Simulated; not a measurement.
**SnH2 (triplet): correlated methods under varied settings at angle H2–Sn1–H3 = 158.8°**

What do other methods and options give for SnH2 (triplet) at this geometry, and how long do they take?

Method: the settings change from run to run; program: unnamed code, Gaussian basis.

14 further runs of the same task are left out: 13 that didn't finish, 1 set aside as unsound or not needed.

## (1) The geometry

The geometry derives from a PBE0/def2-TZVP stationary point (not a proven minimum). One angle is set to the value named; bond lengths are kept. No spin-orbit coupling is included. Elements past krypton take def2 core potentials.

3 atoms, charge 0, spin multiplicity 3.

Atoms are counted from 1 here; the program's logs count them from 0.

Bond lengths: Sn1–H2 1.715 Å, Sn1–H3 1.715 Å. Angles: H2–Sn1–H3 158.8°.

## (2) NEVPT2(6,5)/def2-SVP

The input, in.yaml:

```yaml
crystal:
  periodic: [false, false, false]
  atoms:
    - {symbol: Sn, position_ang: [0.000000, -0.005268, 0.000000]}
    - {symbol: H, position_ang: [0.000000, 0.310214, -1.685765]}
    - {symbol: H, position_ang: [0.000000, 0.310214, 1.685765]}
basis:
  gaussian: {orbitals: def2-SVP, fitting: {mean_field: def2-universal-jkfit}}
magnetization: {spin_polarized: false, initial_magnetization: 2}
correlation: {method: sc_nevpt2, electrons: valence, active_space: {window: {electrons: 6, orbitals: 5}, states: [{multiplicity: 3, weights: [1, 0.5]}]}}
output: {forces: true}
```

The run is started by

```sh
dft run in.yaml --threads 1 --pin off --events-out ev --progress --plain --max-ram 2393MiB
```

Log:

```text
Functional definition: HF
  name "HF"
  cite "Fock, Z. Phys. 61, 126 (1930) doi:10.1007/BF01340294"
  parent pbe
  exchange = exact_x
  correlation = 0
254 factors; integrals over basis functions are off by at most 3.8e-1 eV
mean field evaluation 1: about -5834.1326 eV, gradient 7.0e0 eV
mean field evaluation 2: about -5834.5944 eV, gradient 2.2e0 eV
mean field evaluation 4: about -5834.6465 eV, gradient 1.4e-1 eV
mean field evaluation 8: about -5834.4770 eV, gradient 2.8e0 eV
mean field -5834.64686102 eV, -214.4193172768 hartree, gradient 1.6e-6 eV, S^2 2.000000; 2 other end points of the search recorded, 0 dependent functions left out
reference -5834.64686102 eV, -214.4193172768 hartree; 13, 11 occupied and 23, 25 virtual orbitals, 254 factors
state -5835.00737718 eV, -214.4325660011 hartree
state -5833.00157587 eV, -214.3588541626 hartree
state -5835.00737718 eV, -214.4325660011 hartree; corrected -5837.26188079 eV, -214.5154174808 hartree
state -5833.00157587 eV, -214.3588541626 hartree; corrected -5835.44451853 eV, -214.4486306497 hartree
the calculation of the forces begins
Total energy: -5836.65609337 eV, -214.4931552037 hartree
Atom 0 at     0.000000    -0.005268     0.000000 Å, force     0.000000    -0.742733    -0.000000 eV/Å
Atom 1 at     0.000000     0.310214    -1.685765 Å, force    -0.000000     0.371367    -0.507866 eV/Å
Atom 2 at     0.000000     0.310214     1.685765 Å, force     0.000000     0.371367     0.507866 eV/Å
Dipole moment:    -0.000000     0.046219     0.000000 e Å
```

Wall time 0.36 s (1 thread of Arm Neoverse V2, shared host).

From the report: 24 determinants; active occupations (of the averaged states) 1.98, 1.98, 1.00, 0.68, 0.35.

## (3) BCCD on ROHF/def2-SVP

The input, in.yaml:

```yaml
crystal:
  periodic: [false, false, false]
  atoms:
    - {symbol: Sn, position_ang: [0.000000, -0.005268, 0.000000]}
    - {symbol: H, position_ang: [0.000000, 0.310214, -1.685765]}
    - {symbol: H, position_ang: [0.000000, 0.310214, 1.685765]}
basis:
  gaussian: {orbitals: def2-SVP}
magnetization: {spin_polarized: false, initial_magnetization: 2}
correlation: {method: bccd, electrons: all}
accuracy: high
scf: {lower_state_search: off}
```

Launched as before.

Log:

```text
Functional definition: HF
  name "HF"
  cite "Fock, Z. Phys. 61, 126 (1930) doi:10.1007/BF01340294"
  parent pbe
  exchange = exact_x
  correlation = 0
these checks for a lower state are left out or cut short: stability, starts, cluster_reference, orbital_swaps, neighbouring_geometries, increment
811 factors; integrals over basis functions are off by at most 3.0e-9 eV
mean field evaluation 1: about -5834.0998 eV, gradient 7.0e0 eV
mean field evaluation 2: about -5834.1294 eV, gradient 7.0e0 eV
mean field evaluation 4: about -5834.6427 eV, gradient 7.7e-1 eV
mean field evaluation 8: about -5834.6477 eV, gradient 1.4e-1 eV
mean field evaluation 16: about -5834.6480 eV, gradient 2.7e-8 eV
mean field -5834.64801881 eV, -214.4193598248 hartree, gradient 2.7e-8 eV, S^2 2.000000; 0 other end points of the search recorded, 0 dependent functions left out
reference -5834.64801881 eV, -214.4193598248 hartree; 13, 11 occupied and 23, 25 virtual orbitals, 811 factors
second order -2.94961253 eV of doubles, -0.04477529 eV of singles
cycle   1  -3.36364024 eV  change   -3.7e-1 eV  update   6.0e-2
cycle   2  -3.54187523 eV  change   -1.8e-1 eV  update   2.6e-2
cycle   3  -3.56120726 eV  change   -1.9e-2 eV  update   1.2e-2
cycle   4  -3.56086826 eV  change    3.4e-4 eV  update   7.0e-3
cycle   5  -3.55970674 eV  change    1.2e-3 eV  update   3.9e-3
cycle   6  -3.55873505 eV  change    9.7e-4 eV  update   1.4e-3
cycle   7  -3.55912997 eV  change   -3.9e-4 eV  update   4.9e-4
cycle   8  -3.55914131 eV  change   -1.1e-5 eV  update   1.6e-4
cycle   9  -3.55907470 eV  change    6.7e-5 eV  update   4.6e-5
cycle  10  -3.55909463 eV  change   -2.0e-5 eV  update   1.3e-5
cycle  11  -3.55909591 eV  change   -1.3e-6 eV  update   4.2e-6
cycle  12  -3.55909712 eV  change   -1.2e-6 eV  update   1.6e-6
cycle  13  -3.55909576 eV  change    1.4e-6 eV  update   6.0e-7
cycle  14  -3.55909600 eV  change   -2.4e-7 eV  update   1.7e-7
cycle  15  -3.55909609 eV  change   -9.0e-8 eV  update   7.3e-8
cycle  16  -3.55909613 eV  change   -4.0e-8 eV  update   3.2e-8
cycle  17  -3.55909614 eV  change   -9.4e-9 eV  update   1.8e-8
cycle  18  -3.55909594 eV  change    2.0e-7 eV  update   6.7e-8
cycle  19  -3.55909589 eV  change    4.2e-8 eV  update   2.5e-8
cycle  20  -3.55909589 eV  change    8.2e-9 eV  update   7.5e-9
cycle  21  -3.55909589 eV  change   -1.2e-9 eV  update   2.5e-9
Total energy: -5838.20711470 eV, -214.5501541862 hartree
Checks for a lower state left out: stability, starts, cluster_reference, orbital_swaps, neighbouring_geometries, increment
```

Run time: 2.5 s. Hardware: 1 thread of Arm Neoverse V2, shared host.

From the report: correlation -3.5591 eV; largest double amplitude 0.09.

## (4) HF/def2-SVP

The input, in.yaml:

```yaml
crystal:
  periodic: [false, false, false]
  atoms:
    - {symbol: Sn, position_ang: [0.000000, -0.005268, 0.000000]}
    - {symbol: H, position_ang: [0.000000, 0.310214, -1.685765]}
    - {symbol: H, position_ang: [0.000000, 0.310214, 1.685765]}
basis:
  gaussian: {orbitals: def2-SVP}
magnetization: {spin_polarized: true, initial_magnetization: 2}
hamiltonian: {xc: hf}
output: {forces: true, orbitals: {seedname: orbitals}}
```

Same command.

Log:

```text
Functional definition: HF
  name "HF"
  cite "Fock, Z. Phys. 61, 126 (1930) doi:10.1007/BF01340294"
  parent pbe
  exchange = exact_x
  correlation = 0
444 factors; integrals over basis functions are off by at most 4.4e-4 eV
mean field evaluation 1: about -5834.1688 eV, gradient 5.9e0 eV
mean field evaluation 2: about -5834.1737 eV, gradient 5.9e0 eV
mean field evaluation 4: about -5834.6904 eV, gradient 7.7e-1 eV
mean field evaluation 8: about -5834.7187 eV, gradient 1.9e-1 eV
mean field -5834.72221757 eV, -214.4220865790 hartree, gradient 6.4e-5 eV, S^2 2.012403; 0 other end points of the search recorded, 0 dependent functions left out
the calculation of the forces begins
reference -5834.72221757 eV, -214.4220865790 hartree; 13, 11 occupied and 23, 25 virtual orbitals, 444 factors
Total energy: -5834.72221757 eV, -214.4220865790 hartree
Atom 0 at     0.000000    -0.005268     0.000000 Å, force     0.000000    -1.826292     0.000000 eV/Å
Atom 1 at     0.000000     0.310214    -1.685765 Å, force    -0.000000     0.913146     0.576811 eV/Å
Atom 2 at     0.000000     0.310214     1.685765 Å, force     0.000000     0.913146    -0.576811 eV/Å
Dipole moment:    -0.000000     0.181929     0.000000 e Å
```

It took 0.39 s on 1 thread of Arm Neoverse V2, shared host.

From the report: ⟨S²⟩ of the determinant 2.012 (pure triplet: 2.00).

## (5) CASSCF(2,6)/def2-mTZVP

The input, in.yaml:

```yaml
crystal:
  periodic: [false, false, false]
  atoms:
    - {symbol: Sn, position_ang: [0.000000, -0.005268, 0.000000]}
    - {symbol: H, position_ang: [0.000000, 0.310214, -1.685765]}
    - {symbol: H, position_ang: [0.000000, 0.310214, 1.685765]}
basis:
  gaussian: {orbitals: def2-mTZVP}
magnetization: {spin_polarized: false, initial_magnetization: 2}
correlation: {active_space: {window: {electrons: 2, orbitals: 6}}}
scf: {lower_state_search: off}
output: {forces: true}
```

Launched as before.

Log:

```text
Functional definition: HF
  name "HF"
  cite "Fock, Z. Phys. 61, 126 (1930) doi:10.1007/BF01340294"
  parent pbe
  exchange = exact_x
  correlation = 0
these checks for a lower state are left out or cut short: stability, starts, cluster_reference, orbital_swaps, neighbouring_geometries, increment
504 factors; integrals over basis functions are off by at most 2.6e-4 eV
mean field evaluation 1: about -5834.0062 eV, gradient 7.3e0 eV
mean field evaluation 2: about -5834.0356 eV, gradient 7.4e0 eV
mean field evaluation 4: about -5834.6433 eV, gradient 1.2e0 eV
mean field evaluation 8: about -5834.6541 eV, gradient 2.9e-3 eV
mean field -5834.65413354 eV, -214.4195845371 hartree, gradient 3.3e-6 eV, S^2 2.000000; 0 other end points of the search recorded, 0 dependent functions left out
reference -5834.65413354 eV, -214.4195845371 hartree; 13, 11 occupied and 29, 31 virtual orbitals, 504 factors
state -5834.73221903 eV, -214.4224541258 hartree
the calculation of the forces begins
Total energy: -5834.73221903 eV, -214.4224541258 hartree
Atom 0 at     0.000000    -0.005268     0.000000 Å, force     0.000000    -1.987484    -0.000000 eV/Å
Atom 1 at     0.000000     0.310214    -1.685765 Å, force    -0.000000     0.993742     0.466323 eV/Å
Atom 2 at     0.000000     0.310214     1.685765 Å, force    -0.000000     0.993742    -0.466323 eV/Å
Dipole moment:    -0.000000     0.180333    -0.000000 e Å
Checks for a lower state left out: stability, starts, cluster_reference, orbital_swaps, neighbouring_geometries, increment
```

Run time: 0.93 s. Hardware: 1 thread of Arm Neoverse V2, shared host.

From the report: 36 determinants; active occupations 1.00, 1.00, 0.00, 0.00, 0.00, 0.00.

## (6) CASSCF(2,9)/def2-SVP

The input, in.yaml:

```yaml
crystal:
  periodic: [false, false, false]
  atoms:
    - {symbol: Sn, position_ang: [0.000000, -0.005268, 0.000000]}
    - {symbol: H, position_ang: [0.000000, 0.310214, -1.685765]}
    - {symbol: H, position_ang: [0.000000, 0.310214, 1.685765]}
basis:
  gaussian: {orbitals: def2-SVP}
magnetization: {spin_polarized: false, initial_magnetization: 2}
correlation: {active_space: {window: {electrons: 2, orbitals: 9}}}
```

Launched as before.

Log:

```text
Functional definition: HF
  name "HF"
  cite "Fock, Z. Phys. 61, 126 (1930) doi:10.1007/BF01340294"
  parent pbe
  exchange = exact_x
  correlation = 0
444 factors; integrals over basis functions are off by at most 4.4e-4 eV
mean field evaluation 1: about -5834.1282 eV, gradient 7.0e0 eV
mean field evaluation 2: about -5834.1318 eV, gradient 7.0e0 eV
mean field evaluation 4: about -5834.6429 eV, gradient 7.7e-1 eV
mean field evaluation 8: about -5834.6480 eV, gradient 1.8e-3 eV
mean field evaluation 16: about -5833.5778 eV, gradient 5.2e0 eV
mean field -5834.64796541 eV, -214.4193578625 hartree, gradient 6.3e-7 eV, S^2 2.000000; 2 other end points of the search recorded, 0 dependent functions left out
reference -5834.64796541 eV, -214.4193578625 hartree; 13, 11 occupied and 23, 25 virtual orbitals, 444 factors
state -5834.76021923 eV, -214.4234831140 hartree
Total energy: -5834.76021923 eV, -214.4234831140 hartree
```

Run time: 3.3 s. Hardware: 1 thread of Arm Neoverse V2, shared host.

From the report: 81 determinants; active occupations 1.00, 1.00, 0.00, 0.00, 0.00, 0.00, 0.00, 0.00, 0.00.

## (7) BCCD on ROHF/def2-SVPD

Edit in.yaml of step 6 so:

```diff
@@ -7,4 +7,5 @@
 basis:
-  gaussian: {orbitals: def2-SVP}
+  gaussian: {orbitals: def2-SVPD}
 magnetization: {spin_polarized: false, initial_magnetization: 2}
-correlation: {active_space: {window: {electrons: 2, orbitals: 9}}}
+correlation: {method: bccd, electrons: valence}
+output: {forces: true}
```

Launched as before.

Log:

```text
Functional definition: HF
  name "HF"
  cite "Fock, Z. Phys. 61, 126 (1930) doi:10.1007/BF01340294"
  parent pbe
  exchange = exact_x
  correlation = 0
584 factors; integrals over basis functions are off by at most 3.0e-4 eV
mean field evaluation 1: about -5834.1267 eV, gradient 7.0e0 eV
mean field evaluation 2: about -5834.1323 eV, gradient 7.0e0 eV
mean field evaluation 4: about -5834.6572 eV, gradient 8.6e-1 eV
mean field evaluation 8: about -5834.6643 eV, gradient 1.6e-1 eV
mean field evaluation 16: about -5834.5957 eV, gradient 2.3e0 eV
mean field evaluation 32: about -5832.9361 eV, gradient 2.8e0 eV
mean field evaluation 64: about -5832.9855 eV, gradient 4.3e-3 eV
mean field -5834.66473063 eV, -214.4199739728 hartree, gradient 1.1e-6 eV, S^2 2.000000; 4 other end points of the search recorded, 0 dependent functions left out
determinant -5834.66473063 eV, -214.4199739728 hartree, with singles and doubles -5837.97554962 eV, -214.5416443267 hartree
determinant -5832.98554876 eV, -214.3582651775 hartree, with singles and doubles -5836.37085984 eV, -214.4826730650 hartree
determinant -5832.38035969 eV, -214.3360248891 hartree, with singles and doubles -5835.82944031 eV, -214.4627762640 hartree
4 core orbitals not correlated: weight in the atoms' cores, before any rotation towards them, 1.000 or more for the frozen orbitals, at most 0.000 for the correlated occupied ones
reference -5834.66473063 eV, -214.4199739728 hartree; 9, 7 occupied and 35, 37 virtual orbitals, 584 factors
second order -2.64969943 eV of doubles, -0.04561306 eV of singles
cycle   1  -3.29454991 eV  change   -1.4e-1 eV  update   1.8e-2
cycle   2  -3.29868016 eV  change   -4.1e-3 eV  update   5.8e-3
cycle   3  -3.29917666 eV  change   -5.0e-4 eV  update   2.4e-3
cycle   4  -3.29942453 eV  change   -2.5e-4 eV  update   1.1e-3
cycle   5  -3.29901009 eV  change    4.1e-4 eV  update   6.8e-4
cycle   6  -3.29901745 eV  change   -7.4e-6 eV  update   3.7e-4
cycle   7  -3.29901272 eV  change    4.7e-6 eV  update   1.5e-4
cycle   8  -3.29900865 eV  change    4.1e-6 eV  update   4.6e-5
cycle   9  -3.29901497 eV  change   -6.3e-6 eV  update   1.4e-5
cycle  10  -3.29901501 eV  change   -3.6e-8 eV  update   5.2e-6
cycle  11  -3.29901617 eV  change   -1.2e-6 eV  update   2.1e-6
cycle  12  -3.29901613 eV  change    4.1e-8 eV  update   7.4e-7
the calculation of the forces begins
Total energy: -5837.96374676 eV, -214.5412105795 hartree
Atom 0 at     0.000000    -0.005268     0.000000 Å, force     0.000000    -1.621951    -0.000000 eV/Å
Atom 1 at     0.000000     0.310214    -1.685765 Å, force     0.000000     0.810976     0.372221 eV/Å
Atom 2 at     0.000000     0.310214     1.685765 Å, force     0.000000     0.810976    -0.372221 eV/Å
Dipole moment:     0.000000     0.145683     0.000000 e Å
```

It took 7 s on 1 thread of Arm Neoverse V2, shared host.

From the report: correlation -3.2990 eV; largest double amplitude 0.07.

## (8) All runs side by side

Where basis and cores are those of an earlier FCI/def2-SVP run (-5837.1022 eV), and the state is the same kind, the miss against it is given.

```csv
level,correlated,functions,energy (eV),from FCI (meV),time
"NEVPT2(6,5)/def2-SVP (mean of several states)",valence,36,-5836.6561,,0.36 s
BCCD on ROHF/def2-SVP,all,36,-5838.2071,,2.5 s
HF/def2-SVP,,36,-5834.7222,2380.0,0.39 s
"CASSCF(2,6)/def2-mTZVP",,42,-5834.7322,,0.93 s
"CASSCF(2,9)/def2-SVP",,36,-5834.7602,2342.0,3.3 s
BCCD on ROHF/def2-SVPD,valence,48,-5837.9637,,7 s
```

## (9) Outcome

| quantity | value |
| --- | --- |
| runs | 6 |
| quickest | NEVPT2(6,5)/def2-SVP (mean of several states), 0.36 s |
| slowest | BCCD on ROHF/def2-SVPD, 7 s |

**Reading.** Total energies in different bases, with other cores or another treatment of relativity can't be set against each other. BCCD on ROHF/def2-SVPD took 20 times as long as NEVPT2(6,5)/def2-SVP (mean of several states); the jobs differ in more than the method. Hartree-Fock, CASSCF and CASCI lack dynamic correlation by design.
